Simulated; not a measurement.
# ClH3SSi2: a spread of methods and bases

How do the results and run time of ClH3SSi2 respond when the settings are drawn wide?

Method: the settings change from run to run; program: unnamed code, Gaussian basis.

### 1 The geometry

An earlier PBE0-D4 in a triple-zeta def2 set relaxation fixed the geometry.

SMILES `Cl[SiH]1[SiH2]S1`, 7 atoms, charge 0, spin multiplicity 1.

Atoms are counted from 1 here; the program's logs count them from 0.

Bond lengths: Cl1–Si2 2.047 Å, Si2–Si3 2.238 Å, Si2–S4 2.129 Å, Si2–H5 1.476 Å, Si3–S4 2.166 Å, Si3–H6 1.481 Å, Si3–H7 1.482 Å. Angles: Cl1–Si2–Si3 121.9°, Cl1–Si2–S4 116.7°, Cl1–Si2–H5 107.8°, Si3–Si2–S4 59.4°, Si3–Si2–H5 126.3°, S4–Si2–H5 115.8°, Si2–Si3–S4 57.8°, Si2–Si3–H6 121.1°, Si2–Si3–H7 123.8°, S4–Si3–H6 114.7°, S4–Si3–H7 114.9°, H6–Si3–H7 112.0°, Si2–S4–Si3 62.8°.

### 2 r2SCAN/x2c-TZVPPall

Options: atoms shaken by 0.08 Å, relativity set to none, high accuracy, the search for lower states set to off.

in.yaml

```yaml
crystal:
  periodic: [false, false, false]
  atoms:
    - {symbol: Cl, position_ang: [-2.365770, 0.960070, 0.285512]}
    - {symbol: Si, position_ang: [-0.769118, 0.578449, -0.606272]}
    - {symbol: Si, position_ang: [0.740543, -0.627242, 0.546467]}
    - {symbol: S, position_ang: [0.909678, 1.363509, 0.162457]}
    - {symbol: H, position_ang: [-0.902181, 0.511583, -2.134415]}
    - {symbol: H, position_ang: [0.691792, -1.053514, 1.930049]}
    - {symbol: H, position_ang: [1.883980, -1.385455, 0.051440]}
basis:
  gaussian: {orbitals: x2c-TZVPPall}
hamiltonian: {xc: {name: r2SCAN}, pseudopotentials: {relativity: none}}
accuracy: high
scf: {lower_state_search: off}
output: {forces: true}
```

The run is started by

```console
$ dft run in.yaml --threads 2 --pin off --events-out ev --progress --plain --max-ram 4352MiB
```

Standard output (excerpt; [...] marks lines left out):

```text
Functional definition: r2SCAN
  name "r2SCAN"
  cite "Furness, Kaplan, Ning, Perdew & Sun, J. Phys. Chem. Lett. 11, 8208 (2020) doi:10.1021/acs.jpclett.0c02405"
  cite "Furness, Kaplan, Ning, Perdew & Sun, J. Phys. Chem. Lett. 11, 9248 (2020) doi:10.1021/acs.jpclett.0c03077"
  parent r2scan
[...]
3436 factors; integrals over basis functions are off by at most 2.3e-8 eV
[...]
mean field -39145.63782445 eV, -1438.5756561821 hartree, gradient 8.1e-8 eV, S^2 0.000000; 0 other end points of the search recorded, 0 dependent functions left out
[...]
reference -39145.63782525 eV, -1438.5756562116 hartree; 32, 32 occupied and 178, 178 virtual orbitals, 3436 factors
WARN: the results are in doubt because the basis set is contracted for relativity, which is off
Total energy: -39145.63782525 eV, -1438.5756562116 hartree
Atom 0 at    -2.365770     0.960070     0.285512 Å, force    -4.432532     1.206724     2.067409 eV/Å
Atom 1 at    -0.769118     0.578449    -0.606272 Å, force     2.367409    -2.670868    -3.565567 eV/Å
Atom 2 at     0.740543    -0.627242     0.546467 Å, force    -0.043577    -2.192892    -0.164198 eV/Å
Atom 3 at     0.909678     1.363509     0.162457 Å, force     2.262271     3.656884     0.471791 eV/Å
Atom 4 at    -0.902181     0.511583    -2.134415 Å, force    -0.002388     0.188861     0.951855 eV/Å
Atom 5 at     0.691792    -1.053514     1.930049 Å, force    -0.438135     0.073380     0.782411 eV/Å
Atom 6 at     1.883980    -1.385455     0.051440 Å, force     0.286951    -0.262087    -0.543700 eV/Å
Dipole moment:    -0.148808    -0.051021    -0.070663 e Å
In doubt: the basis set is contracted for relativity, which is off
Checks for a lower state left out: stability, starts, cluster_reference, orbital_swaps, neighbouring_geometries, increment
```

Wall time 36 s (2 threads of Arm Neoverse N1, shared host); peak memory 0.79 GiB.

Largest force 5.045 eV/Å, dipole 0.83 D. The log holds a warning on this run.

### 3 PBEsol/cc-pVDZ

Set apart from the defaults: finite nuclei, D4 dispersion, relativity set to scalar, high accuracy.

in.yaml

```yaml
crystal:
  periodic: [false, false, false]
  atoms:
    - {symbol: Cl, position_ang: [-2.567150, 0.858745, 0.246590]}
    - {symbol: Si, position_ang: [-0.763378, 0.414670, -0.612213]}
    - {symbol: Si, position_ang: [0.836138, -0.689417, 0.497023]}
    - {symbol: S, position_ang: [0.937222, 1.445724, 0.147560]}
    - {symbol: H, position_ang: [-0.938499, 0.458712, -2.077277]}
    - {symbol: H, position_ang: [0.655589, -1.075860, 1.915215]}
    - {symbol: H, position_ang: [1.901379, -1.480675, -0.162498]}
basis:
  gaussian: {orbitals: cc-pVDZ, nuclear_model: gaussian}
hamiltonian: {xc: {name: PBEsol}, dispersion: d4, pseudopotentials: {relativity: scalar}}
accuracy: high
```

Same command.

Standard output:

```text
Functional definition: PBEsol
  name "PBEsol"
  cite "Perdew et al., Phys. Rev. Lett. 100, 136406 (2008) doi:10.1103/PhysRevLett.100.136406"
  cite "Perdew, Burke & Ernzerhof, Phys. Rev. Lett. 77, 3865 (1996) doi:10.1103/PhysRevLett.77.3865"
  parent pbesol
  exchange = pbesol_x
  correlation = pbesol_c
1999 factors; integrals over basis functions are off by at most 3.8e-9 eV
mean field evaluation 1: about -39169.0698 eV, gradient 1.8e1 eV
mean field evaluation 2: about -39169.1692 eV, gradient 1.8e1 eV
mean field evaluation 4: about -39170.2534 eV, gradient 1.9e0 eV
mean field evaluation 8: about -39170.2606 eV, gradient 1.5e-1 eV
mean field evaluation 16: about -39170.2607 eV, gradient 7.6e-6 eV
mean field -39170.26072533 eV, -1439.4805310996 hartree, gradient 3.0e-8 eV, S^2 0.000000; 0 other end points of the search recorded, 0 dependent functions left out
reference -39170.26072866 eV, -1439.4805312219 hartree; 32, 32 occupied and 55, 55 virtual orbitals, 1999 factors
Total energy: -39170.34028056 eV, -1439.4834547004 hartree
Relativity: scalar
```

Run time: 7.5 s. Hardware: 2 threads of Arm Neoverse N1, shared host.

### 4 PBE0/aug-cc-pVTZ

Options: a grid of angular degree 11, D3(BJ) dispersion.

Changes to in.yaml since step 3:

```diff
@@ -11,4 +11,3 @@
 basis:
-  gaussian: {orbitals: cc-pVDZ, nuclear_model: gaussian}
-hamiltonian: {xc: {name: PBEsol}, dispersion: d4, pseudopotentials: {relativity: scalar}}
-accuracy: high
+  gaussian: {orbitals: aug-cc-pVTZ, final_grid: {core_spheres: 5, valence_spheres: 4, degree: 11}}
+hamiltonian: {xc: {name: PBE0}, dispersion: d3bj}
```

The command is unchanged.

Standard output:

```text
Functional definition: PBE0
  name "PBE0"
  cite "Adamo & Barone, J. Chem. Phys. 110, 6158 (1999) doi:10.1063/1.478522"
  cite "Perdew, Burke & Ernzerhof, Phys. Rev. Lett. 77, 3865 (1996) doi:10.1103/PhysRevLett.77.3865"
  parent pbe
  parameter a = 0.25
  parameter kappa = 0.804
  parameter beta = 0.06672455060314922
  exchange = (1 - a)*pbe_x(kappa = kappa, mu = beta*pi^2/3) + a*exact_x
  correlation = pbe_c(beta = beta)
1636 factors; their error is unknown
mean field evaluation 1: about -39150.2079 eV, gradient 1.9e1 eV
mean field evaluation 2: about -39150.4440 eV, gradient 1.8e1 eV
mean field evaluation 4: about -39151.3387 eV, gradient 9.9e-1 eV
mean field evaluation 8: about -39151.4845 eV, gradient 1.6e-1 eV
mean field evaluation 16: about -39151.4845 eV, gradient 3.1e-5 eV
mean field -39151.48450297 eV, -1438.7905176547 hartree, gradient 3.1e-5 eV, S^2 0.000000; 0 other end points of the search recorded, 0 dependent functions left out
reference -39151.48455839 eV, -1438.7905196915 hartree; 32, 32 occupied and 237, 237 virtual orbitals, 1636 factors
Total energy: -39151.70096056 eV, -1438.7984723247 hartree
```

It took 9 s on 2 threads of Arm Neoverse N1, shared host; peak memory 0.67 GiB.

### 5 r2SCAN0/6-31++G**

This run has atoms shaken by 0.08 Å, D4 dispersion, relativity set to none, high accuracy.

in.yaml

```yaml
crystal:
  periodic: [false, false, false]
  atoms:
    - {symbol: Cl, position_ang: [-2.776171, 0.895515, 0.237718]}
    - {symbol: Si, position_ang: [-0.738972, 0.362903, -0.561664]}
    - {symbol: Si, position_ang: [0.917817, -0.709233, 0.427289]}
    - {symbol: S, position_ang: [0.885254, 1.412791, 0.179194]}
    - {symbol: H, position_ang: [-0.888139, 0.376575, -2.121650]}
    - {symbol: H, position_ang: [0.717694, -1.097354, 1.843960]}
    - {symbol: H, position_ang: [1.924601, -1.553095, -0.178946]}
basis:
  gaussian: {orbitals: "6-31++G**"}
hamiltonian: {xc: {name: r2SCAN0}, dispersion: d4, pseudopotentials: {relativity: none}}
accuracy: high
```

Same command.

Standard output (excerpt; [...] marks lines left out):

```text
Functional definition: r2SCAN0
  name "r2SCAN0"
  cite "Bursch, Neugebauer, Ehlert & Grimme, J. Chem. Phys. 156, 134105 (2022) doi:10.1063/5.0086040"
  cite "Furness, Kaplan, Ning, Perdew & Sun, J. Phys. Chem. Lett. 11, 8208 (2020) doi:10.1021/acs.jpclett.0c02405"
  cite "Furness, Kaplan, Ning, Perdew & Sun, J. Phys. Chem. Lett. 11, 9248 (2020) doi:10.1021/acs.jpclett.0c03077"
  parent r2scan
[...]
2180 factors; integrals over basis functions are off by at most 3.7e-9 eV
[...]
mean field -39158.60498121 eV, -1439.0521904037 hartree, gradient 1.5e-8 eV, S^2 0.000000; 0 other end points of the search recorded, 0 dependent functions left out
reference -39158.60498300 eV, -1439.0521904694 hartree; 32, 32 occupied and 78, 78 virtual orbitals, 2180 factors
Total energy: -39158.66949558 eV, -1439.0545612632 hartree
```

It took 26 s on 2 threads of Arm Neoverse N1, shared host; peak memory 0.54 GiB.

### 6 B97/cc-pVDZ

This run has charge +1, multiplicity 2.

in.yaml

```yaml
crystal:
  periodic: [false, false, false]
  atoms:
    - {symbol: Cl, position_ang: [-2.567150, 0.858745, 0.246590]}
    - {symbol: Si, position_ang: [-0.763378, 0.414670, -0.612213]}
    - {symbol: Si, position_ang: [0.836138, -0.689417, 0.497023]}
    - {symbol: S, position_ang: [0.937222, 1.445724, 0.147560]}
    - {symbol: H, position_ang: [-0.938499, 0.458712, -2.077277]}
    - {symbol: H, position_ang: [0.655589, -1.075860, 1.915215]}
    - {symbol: H, position_ang: [1.901379, -1.480675, -0.162498]}
basis:
  gaussian: {orbitals: cc-pVDZ}
total_charge: 1
magnetization: {spin_polarized: true, initial_magnetization: 1}
hamiltonian: {xc: {name: B97}}
```

The command is unchanged.

Standard output (excerpt; [...] marks lines left out):

```text
Functional definition: B97
  name "B97"
  cite "Becke, J. Chem. Phys. 107, 8554 (1997) doi:10.1063/1.475007"
[...]
      + integral(e_c_pw_opposite_spin*poly(b97_u_opposite, cos0, cos1, cos2))
882 factors; integrals over basis functions are off by at most 1.1e-3 eV
[...]
mean field -39149.63559797 eV, -1438.7225716492 hartree, gradient 1.4e-5 eV, S^2 0.753258; 3 other end points of the search recorded, 0 dependent functions left out
reference -39149.63562040 eV, -1438.7225724736 hartree; 32, 31 occupied and 55, 56 virtual orbitals, 882 factors
Total energy: -39149.63562040 eV, -1438.7225724736 hartree
```

Wall time 28 s (2 threads of Arm Neoverse N1, shared host).

⟨S²⟩ 0.753.

### 7 B3LYP5/def2-mTZVP

Set apart from the defaults: charge +1, multiplicity 2, coordinates scaled by 1.12, high accuracy.

in.yaml

```yaml
crystal:
  periodic: [false, false, false]
  atoms:
    - {symbol: Cl, position_ang: [-2.875208, 0.961795, 0.276180]}
    - {symbol: Si, position_ang: [-0.854983, 0.464430, -0.685679]}
    - {symbol: Si, position_ang: [0.936475, -0.772147, 0.556666]}
    - {symbol: S, position_ang: [1.049688, 1.619210, 0.165267]}
    - {symbol: H, position_ang: [-1.051119, 0.513757, -2.326551]}
    - {symbol: H, position_ang: [0.734260, -1.204963, 2.145041]}
    - {symbol: H, position_ang: [2.129544, -1.658356, -0.181997]}
basis:
  gaussian: {orbitals: def2-mTZVP}
total_charge: 1
magnetization: {spin_polarized: true, initial_magnetization: 1}
hamiltonian: {xc: {name: B3LYP5}}
accuracy: high
```

Same command.

Standard output (excerpt; [...] marks lines left out):

```text
Functional definition: B3LYP5
  name "B3LYP5"
  cite "Stephens, Devlin, Chabalowski & Frisch, J. Phys. Chem. 98, 11623 (1994) doi:10.1021/j100096a001"
  cite "Becke, Phys. Rev. A 38, 3098 (1988) doi:10.1103/PhysRevA.38.3098"
  cite "Lee, Yang & Parr, Phys. Rev. B 37, 785 (1988) doi:10.1103/PhysRevB.37.785"
  cite "Vosko, Wilk & Nusair, Can. J. Phys. 58, 1200 (1980) doi:10.1139/p80-159"
[...]
1844 factors; integrals over basis functions are off by at most 1.2e-8 eV
[...]
mean field -39148.76686862 eV, -1438.6906464346 hartree, gradient 5.1e-8 eV, S^2 0.756047; 5 other end points of the search recorded, 0 dependent functions left out
reference -39148.76691414 eV, -1438.6906481075 hartree; 32, 31 occupied and 65, 66 virtual orbitals, 1844 factors
Total energy: -39148.76691414 eV, -1438.6906481075 hartree
```

It took 32 s on 2 threads of Arm Neoverse N1, shared host; peak memory 0.51 GiB.

⟨S²⟩ 0.756.

### 8 B2PLYP/def2-SVPD

This run has charge -1, multiplicity 2, density fitting with cc-pVTZ-jkfit.

in.yaml

```yaml
crystal:
  periodic: [false, false, false]
  atoms:
    - {symbol: Cl, position_ang: [-2.567150, 0.858745, 0.246590]}
    - {symbol: Si, position_ang: [-0.763378, 0.414670, -0.612213]}
    - {symbol: Si, position_ang: [0.836138, -0.689417, 0.497023]}
    - {symbol: S, position_ang: [0.937222, 1.445724, 0.147560]}
    - {symbol: H, position_ang: [-0.938499, 0.458712, -2.077277]}
    - {symbol: H, position_ang: [0.655589, -1.075860, 1.915215]}
    - {symbol: H, position_ang: [1.901379, -1.480675, -0.162498]}
basis:
  gaussian: {orbitals: def2-SVPD, fitting: {mean_field: cc-pVTZ-jkfit}}
total_charge: -1
magnetization: {spin_polarized: true, initial_magnetization: 1}
hamiltonian: {xc: {name: B2PLYP}}
```

The command is unchanged.

Standard output (excerpt; [...] marks lines left out):

```text
Functional definition: B2PLYP
  name "B2PLYP"
  cite "Grimme, J. Chem. Phys. 124, 034108 (2006) doi:10.1063/1.2148954"
  cite "Becke, Phys. Rev. A 38, 3098 (1988) doi:10.1103/PhysRevA.38.3098"
  cite "Lee, Yang & Parr, Phys. Rev. B 37, 785 (1988) doi:10.1103/PhysRevB.37.785"
[...]
574 factors; integrals over basis functions are off by at most 2.7e-1 eV
[...]
mean field -39132.10207305 eV, -1438.0782264930 hartree, gradient 8.8e-6 eV, S^2 0.756938; 6 other end points of the search recorded, 0 dependent functions left out
20 core orbitals not correlated: weight in the atoms' cores, before any rotation towards them, 1.000 or more for the frozen orbitals, at most 0.000 for the correlated occupied ones
reference -39132.10223819 eV, -1438.0782325620 hartree; 13, 12 occupied and 93, 94 virtual orbitals, 574 factors
second order -17.31178916 eV of doubles, -0.00000000 eV of singles
Total energy: -39136.77642127 eV, -1438.2500056217 hartree
```

It took 22 s on 2 threads of Arm Neoverse N1, shared host.

⟨S²⟩ 0.757.

### 9 wB97X/6-31++G**

Set apart from the defaults: density fitting with def2-universal-jkfit.

Changes to in.yaml since step 8:

```diff
@@ -11,5 +11,3 @@
 basis:
-  gaussian: {orbitals: def2-SVPD, fitting: {mean_field: cc-pVTZ-jkfit}}
-total_charge: -1
-magnetization: {spin_polarized: true, initial_magnetization: 1}
-hamiltonian: {xc: {name: B2PLYP}}
+  gaussian: {orbitals: "6-31++G**", fitting: {mean_field: def2-universal-jkfit}}
+hamiltonian: {xc: {name: wB97X}}
```

Same command.

Standard output (excerpt; [...] marks lines left out):

```text
Functional definition: wB97X
  name "wB97X"
  cite "Chai & Head-Gordon, J. Chem. Phys. 128, 084106 (2008) doi:10.1063/1.2834918"
  cite "Becke, J. Chem. Phys. 107, 8554 (1997) doi:10.1063/1.475007"
[...]
  # The coefficients of nought are those of the uniform gas.
[...]
      + exact_x_lr(omega)
[...]
      + integral(e_c_pw_opposite_spin*poly(b97_u_opposite, 1, cos1, cos2, cos3, cos4))
566 factors; integrals over basis functions are off by at most 3.4e-1 eV
566 factors; integrals over basis functions are off by at most 3.7e-5 eV
[...]
mean field -39161.81187961 eV, -1439.1700417462 hartree, gradient 1.9e-5 eV, S^2 0.000000; 0 other end points of the search recorded, 0 dependent functions left out
reference -39161.81181167 eV, -1439.1700392495 hartree; 32, 32 occupied and 78, 78 virtual orbitals, 566 factors
Total energy: -39161.81181167 eV, -1439.1700392495 hartree
```

Run time: 9 s. Hardware: 2 threads of Arm Neoverse N1, shared host.

### 10 wB97X-V/def2-SVPD

Options: charge +1, multiplicity 2, atoms shaken by 0.08 Å, the search for lower states set to light.

in.yaml

```yaml
crystal:
  periodic: [false, false, false]
  atoms:
    - {symbol: Cl, position_ang: [-2.564825, 0.716336, 0.302753]}
    - {symbol: Si, position_ang: [-0.854394, 0.400831, -0.767343]}
    - {symbol: Si, position_ang: [0.852552, -0.700987, 0.517185]}
    - {symbol: S, position_ang: [1.005490, 1.497802, 0.222380]}
    - {symbol: H, position_ang: [-0.848036, 0.559557, -1.934616]}
    - {symbol: H, position_ang: [0.583400, -1.163859, 1.812024]}
    - {symbol: H, position_ang: [1.766218, -1.416060, -0.298651]}
basis:
  gaussian: {orbitals: def2-SVPD}
total_charge: 1
magnetization: {spin_polarized: true, initial_magnetization: 1}
hamiltonian: {xc: {name: wB97X-V}}
scf: {lower_state_search: light}
output: {forces: true}
```

The command is unchanged.

Standard output (excerpt; [...] marks lines left out):

```text
Functional definition: wB97X-V
  name "wB97X-V"
  cite "Mardirossian & Head-Gordon, Phys. Chem. Chem. Phys. 16, 9904 (2014) doi:10.1039/C3CP54374A"
  cite "Becke, J. Chem. Phys. 107, 8554 (1997) doi:10.1063/1.475007"
  cite "Vydrov & Van Voorhis, J. Chem. Phys. 133, 244103 (2010) doi:10.1063/1.3521275"
[...]
      + integral(e_c_pw_opposite_spin*poly(b97_u_opposite, cos0, cos1)) + vv10(b, c)
1187 factors; integrals over basis functions are off by at most 1.2e-3 eV
496 factors; integrals over basis functions are off by at most 1.9e-5 eV
[...]
mean field -39135.17028299 eV, -1438.1909811289 hartree, gradient 7.5e-6 eV, S^2 0.758877; 2 other end points of the search recorded, 0 dependent functions left out
[...]
reference -39135.17028019 eV, -1438.1909810258 hartree; 32, 31 occupied and 94, 95 virtual orbitals, 1187 factors
Total energy: -39135.17028019 eV, -1438.1909810258 hartree
Atom 0 at    -2.564825     0.716336     0.302753 Å, force     0.657950    -0.250943    -0.600879 eV/Å
Atom 1 at    -0.854394     0.400831    -0.767343 Å, force     0.412333     0.314323    12.295739 eV/Å
Atom 2 at     0.852552    -0.700987     0.517185 Å, force     0.701565     2.680723    -0.597093 eV/Å
Atom 3 at     1.005490     1.497802     0.222380 Å, force    -1.660455    -2.487891    -0.427031 eV/Å
Atom 4 at    -0.848036     0.559557    -1.934616 Å, force    -0.196483     1.193813   -11.331832 eV/Å
Atom 5 at     0.583400    -1.163859     1.812024 Å, force    -0.560713    -0.592149     1.544747 eV/Å
Atom 6 at     1.766218    -1.416060    -0.298651 Å, force     0.645803    -0.857876    -0.883651 eV/Å
Dipole moment:     0.328588    -0.632143    -0.238748 e Å
```

Run time: 68 s. Hardware: 2 threads of Arm Neoverse N1, shared host; peak memory 0.64 GiB.

Largest force 12.307 eV/Å, ⟨S²⟩ 0.759.

### 11 The runs in one table

```
              level  charge  multiplicity  geometry  functions  energy (eV)   time
r2SCAN/x2c-TZVPPall       0             1    shaken        210   -39145.638   36 s
     PBEsol/cc-pVDZ       0             1   relaxed         87   -39170.340  7.5 s
   PBE0/aug-cc-pVTZ       0             1   relaxed        269   -39151.701    9 s
  r2SCAN0/6-31++G**       0             1    shaken        110   -39158.669   26 s
        B97/cc-pVDZ       1             2   relaxed         87   -39149.636   28 s
  B3LYP5/def2-mTZVP       1             2    scaled         97   -39148.767   32 s
   B2PLYP/def2-SVPD      -1             2   relaxed        126   -39136.776   22 s
    wB97X/6-31++G**       0             1   relaxed        110   -39161.812    9 s
  wB97X-V/def2-SVPD       1             2    shaken        126   -39135.170   68 s
```

### 12 What came out

| quantity | value |
| --- | --- |
| runs | 9 |
| quickest | PBEsol/cc-pVDZ, 7.5 s |
| slowest | wB97X-V/def2-SVPD, 68 s |
| spread of total energies, same state and geometry | 18.6 eV |

**Reading.** wB97X-V/def2-SVPD took 9 times as long as PBEsol/cc-pVDZ. The jobs differ in tasks and options as well as level. Total energies at one charge and spin differ by 19 eV between levels, so only differences within one level mean anything. Some of these runs are scalar-relativistic and others not, which shifts the totals of all-electron atoms past neon by eV; core potentials, where a basis has them, take the core out of the total altogether.
